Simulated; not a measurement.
**YHg2: response to strain**

Aim: deform YHg2 (zz strain of -1 %) and compute stress, forces and field gradients with LAPW, PAW and all-electron datasets made for the crystal.

Computed with an electronic-structure code (DFT PBEsol, scalar-relativistic, unless a step's input says otherwise).

### Step 1. The structure to begin with

It takes space group P6/mmm (No. 191, hexagonal). The conventional cell has a = 4.771 Å, b = 4.771 Å, c = 3.536 Å, α = 90.00°, β = 90.00°, γ = 120.00°. Around Y (site symmetry 6/mmm) lie 12 Hg at 3.27 Å and 2 Y at 3.54 Å. Hg (site symmetry -6m2) is surrounded by 3 Hg at 2.75 Å and 6 Y at 3.27 Å.

Structure file:

```
CELL_PARAMETERS angstrom
4.77100 0.00000 0.00000
-2.38550 4.13181 0.00000
0.00000 0.00000 3.53600
ATOMIC_POSITIONS crystal
Y 0.00000 0.00000 0.00000
Hg 0.33333 0.66667 0.50000
Hg 0.66667 0.33333 0.50000
```

Atoms are numbered in the order of the input: Y1, Hg2, Hg3.

### Step 2. The deformed structure

Space group P6/mmm before, P6/mmm after.

### Step 3. All-electron LAPW

File input.yaml:

```yaml
crystal:
  lattice:
    - [4.7710012118, 0.0, 0.0]
    - [-2.3855006059, 4.1318082509, 0.0]
    - [0.0, 0.0, 3.50064]
  atoms:
    - { symbol: "Y", position: [0.0, 0.0, 0.0] }
    - { symbol: Hg, position: [0.3333333333, 0.6666666667, 0.5] }
    - { symbol: Hg, position: [0.6666666667, 0.3333333333, 0.5] }
kpoints:
  mp_grid: { grid: [10, 10, 12] }
  band_path:
    path:
      - [0.0, 0.0, 0.0]
      - [0.5, 0.0, 0.0]
      - [0.3333333333, 0.3333333333, 0.0]
      - [0.0, 0.0, 0.0]
      - [0.0, 0.0, 0.5]
      - [0.5, 0.0, 0.5]
      - [0.3333333333, 0.3333333333, 0.5]
      - [0.0, 0.0, 0.5]
      - [0.5, 0.0, 0.5]
    npoints: 5
scf:
  occupations: { method: fermi_dirac, width: 0.03 }
hamiltonian:
  xc: pbesol
  pseudopotentials: { kind: all_electron, lapw: { basis_error: 0.001 } }
output:
  forces: true
  stress: true
  eigenvalues: true
```

Launch:

```sh
$ dft run input.yaml --threads 1 --pin off --max-ram 4096MiB --backend cpu --events-out ev --progress --plain --runs-dir out
```

Output, cut to the lines that bear on the results:

```text
LAPW: plane waves up to 8.524 Å⁻¹, error target 1.0e-3 eV per atom; small_component_spin mean_spin; Y in spheres of 1.377 Å, 29 of its electrons in bands, Dirac shells []; Hg in spheres of 1.377 Å, 44 of its electrons in bands, Dirac shells []
[...]
Pseudopotentials: kind: all_electron
Pseudopotential: Y, LAPW, valence charge 29, Koelling and Harmon's equation, gaussian nucleus
Pseudopotential: Hg, LAPW, valence charge 44, Koelling and Harmon's equation, gaussian nucleus
Functional definition: PBEsol
[...]
Crystal: 3 atoms, lattice volume = 69.008 Å³
Basis set: ecut = 276.82067540792855 eV, 717 PW (Γ), exchange–correlation at level 2
Bands: 71, of which v1, the nominal top of the filled ones, is band 59 counted from 1 (58 counted from 0)
Symmetry: 24 space group operations
Space group: P6/mmm (ITA 191), of the structure as read, at distance tolerance 4.1e-5 Å
k-points: 98 of 1200
[...]
SCF iter   1: F=—  HF=-1159436.995867 eV  |F-HF|=—  |Δ(HF+E_count)|=         —  Δρ=2.86e-2  dr2=1.02e0  ethr=8.70e-4  ⟨swp⟩=2.1  Hψ=41706  notcnv=0
[...]
SCF iter   8: F=-1159436.231698 eV  HF=-1159436.231698 eV  |F-HF|=9.31e-9  |Δ(HF+E_count)|=   1.89e-7  Δρ=7.32e-6  dr2=2.64e-8  ethr=2.92e-10  ⟨swp⟩=2.3  Hψ=20295  notcnv=0
[...]
NSCF: frozen V_eff on 41 k-points
SCF converged after 8 iterations
Free energy (F): -1159436.231698 eV
[...]
E sigma→0 (E₀):  -1159436.228931 eV
Entropy (-TS):   -0.005534 eV (-1.845 meV/atom)
Fermi energy:    18.151072 eV
[...]
--- Forces (eV/Å), atoms counted from 1 ---
  atom   1  Y     -0.00000000    -0.00000000     0.00000000
  atom   2  Hg    -0.00000000    -0.00000000     0.00000000
  atom   3  Hg    -0.00000000     0.00000000     0.00000000
[...]
--- Stress (GPa, compression-positive) ---
        1.933077       0.000000       0.000000
        0.000000       1.933077       0.000000
        0.000000       0.000000      -0.852876
  P = ⅓ Tr σ = 1.0044 GPa (10.044 kbar)
--- Band table (eV; the first three rows and the last of 98) ---
[...]
```

Run time: 2.5 min. Hardware: 1 thread of Arm Neoverse V1, shared host; peak memory 0.92 GiB.

Read from it: pressure 1.00 GPa; no gap.

### Step 4. Frozen-core PAW

File input.yaml:

```yaml
crystal:
  lattice:
    - [4.7710012118, 0.0, 0.0]
    - [-2.3855006059, 4.1318082509, 0.0]
    - [0.0, 0.0, 3.50064]
  atoms:
    - { symbol: "Y", position: [0.0, 0.0, 0.0] }
    - { symbol: Hg, position: [0.3333333333, 0.6666666667, 0.5] }
    - { symbol: Hg, position: [0.6666666667, 0.3333333333, 0.5] }
kpoints:
  mp_grid: { grid: [10, 10, 12] }
scf:
  occupations: { method: fermi_dirac, width: 0.03 }
hamiltonian:
  xc: pbesol
  pseudopotentials: { kind: paw }
output:
  forces: true
  stress: true
  eigenvalues: true
  efg: { contact_densities: true }
```

Launch:

```sh
$ dft run input.yaml --threads 1 --pin off --max-ram 4096MiB --backend cpu --events-out ev --progress --plain --runs-dir out
```

Output, cut to the lines that bear on the results:

```text
Y, Hg: output.efg is read without spin–orbit coupling, which moves field gradients at and beside such atoms by some per cent and up to a factor of two; PAW files take it under magnetization.noncollinear and magnetization.spin_orbit
[...]
Pseudopotentials: kind: paw
Pseudopotential: Y, paw, valence charge 11, recommended cutoff 420 eV (normal)
Pseudopotential: Hg, paw, valence charge 20, recommended cutoff 420 eV (normal)
[... 1 set-up line as earlier in the session ...]
[...]
Crystal: 3 atoms, lattice volume = 69.008 Å³
Basis set: ecut = 420 eV, 1301 PW (Γ), exchange–correlation on 64×64×48 points (8 copies of the dense FFT grid, shifted against one another)
Bands: 31, of which v1, the nominal top of the filled ones, is band 26 counted from 1 (25 counted from 0)
[... 2 set-up lines as earlier in the session ...]
k-points: 98 of 1200
[...]
  atom   1  Y     -0.00000000    -0.00000000     0.00000000
  atom   2  Hg     0.00000000    -0.00000000     0.00000000
  atom   3  Hg    -0.00000000     0.00000000     0.00000000
[...]
--- Stress (GPa, compression-positive) ---
        1.926795       0.000000       0.000000
       -0.000000       1.926795       0.000000
        0.000000       0.000000      -0.851506
  P = ⅓ Tr σ = 1.0007 GPa (10.007 kbar)
--- PAW observables at the nuclei: V_zz in 10²¹ V/m², potentials from the cell's mean, atoms counted from 1 ---
  atom   1  Y  V_zz =    -1.777478   η = 0.0000   by run symmetry: allowed
            electrostatic potential = -5721.196758 V   contact ρ = 443149.103359 e/Å³
  atom   2  Hg V_zz =   +31.206858   η = 0.0000   by run symmetry: allowed
            electrostatic potential = -16795.365562 V   contact ρ = 14111755.167188 e/Å³
  atom   3  Hg V_zz =   +31.206858   η = 0.0000   by run symmetry: allowed
            electrostatic potential = -16795.365562 V   contact ρ = 14111755.167188 e/Å³
--- Band table (eV; the first three rows and the last of 98) ---
[...]
```

Run time: 12 s. Hardware: 1 thread of Arm Neoverse V1, shared host; peak memory 0.49 GiB.

Read from it: pressure 1.00 GPa; no gap; Vzz Y1 -1.78 (η = 0.00), Hg2 31.2 (η = 0.00) (10²¹ V/m²).

### Step 5. Datasets made for this crystal

Edit input.yaml of step 4 so:

```diff
@@ -15,3 +15,3 @@
   xc: pbesol
-  pseudopotentials: { kind: paw }
+  pseudopotentials: { kind: all_electron, datasets: crystal }
 output:
```

Launch:

```sh
$ dft run input.yaml --threads 1 --pin off --max-ram 4096MiB --backend cpu --events-out ev --progress --plain --runs-dir out
```

Output, cut to the lines that bear on the results:

```text
[...]
band count auto-derived: 23 (N_el = 35.0; filled up to band 18; 22 by the electrons, moments and atoms)
Y, Hg: output.efg is read without spin–orbit coupling, which moves field gradients at and beside such atoms by some per cent and up to a factor of two; PAW files take it under magnetization.noncollinear and magnetization.spin_orbit
[...]
[... 1 set-up line as earlier in the session ...]
Pseudopotential: Y, paw, valence charge 11, recommended cutoff 260 eV (normal), Koelling and Harmon's equation, gaussian nucleus
Pseudopotential: Hg, paw, valence charge 12, recommended cutoff 260 eV (normal), Koelling and Harmon's equation, gaussian nucleus
[... 1 set-up line as earlier in the session ...]
[...]
Crystal: 3 atoms, lattice volume = 69.008 Å³
Basis set: ecut = 260 eV, 681 PW (Γ), exchange–correlation on 54×54×40 points (8 copies of the dense FFT grid, shifted against one another)
[...]
        1.938600       0.000000       0.000000
       -0.000000       1.938600       0.000000
        0.000000       0.000000      -0.854386
  P = ⅓ Tr σ = 1.0076 GPa (10.076 kbar)
--- PAW observables at the nuclei: V_zz in 10²¹ V/m², potentials from the cell's mean, atoms counted from 1 ---
  atom   1  Y  V_zz =    -1.754411   η = 0.0000   by run symmetry: allowed
            electrostatic potential = -5719.299542 V   contact ρ = 443213.943823 e/Å³
  atom   2  Hg V_zz =   +30.957249   η = 0.0000   by run symmetry: allowed
            electrostatic potential = -16792.285779 V   contact ρ = 14102781.530414 e/Å³
  atom   3  Hg V_zz =   +30.957249   η = 0.0000   by run symmetry: allowed
            electrostatic potential = -16792.285779 V   contact ρ = 14102781.530414 e/Å³
--- Band table (eV; the first three rows and the last of 98) ---
  k-point 0: bands = ["-24.9526", "-4.9741", "-4.9741", "-4.7770", "8.7965", "9.9724", "10.2919", "10.2919", "10.5053", "10.5053", "10.6660", "10.6660", "10.8805", "11.3437", "11.3437", "17.2580", "17.2580", "18.0327", "18.8046", "21.4690"]
[...]
```

Wall time 24 s (1 thread of Arm Neoverse V1, shared host); peak memory 0.67 GiB.

In short: pressure 1.01 GPa; no gap; Vzz Y1 -1.75 (η = 0.00), Hg2 31.0 (η = 0.00) (10²¹ V/m²).

### Step 6. Side by side

Stress (GPa, compression positive):

```csv
method,xx,yy,zz,yz,xz,xy
LAPW,1.93,1.93,-0.85,0.00,0.00,0.00
PAW,1.93,1.93,-0.85,0.00,0.00,0.00
crystal datasets,1.94,1.94,-0.85,0.00,0.00,0.00
```

```
          method  pressure (GPa)  Vzz Y1 (10²¹ V/m²)  Vzz Hg2 (10²¹ V/m²)  SCF cycles, by the record's count
            LAPW            1.00                   –                    –                                  8
             PAW            1.00               -1.78                31.21                                  6
crystal datasets            1.01               -1.75                30.96                                  8
```

### Step 7. Results

| quantity | value |
| --- | --- |
| pressure | LAPW 1.00, PAW 1.00, crystal datasets 1.01 GPa |
| largest shear or deviatoric stress (LAPW) | 1.86 GPa |

**Reading.** The largest part of the stress beyond the pressure is 1.86 GPa in size, in the zz component; the atoms are carried along and not relaxed. No run of the undeformed cell stands beside it, so pressure and stress hold what the given cell had before the change, as far as its symmetry allows. PAW: stress within 0.01 GPa of LAPW. Crystal datasets: stress within 0.01 GPa of LAPW. Spin-orbit coupling is left out, though the cell holds Hg; in elements this heavy it can shift bands and gaps by tenths of an eV.
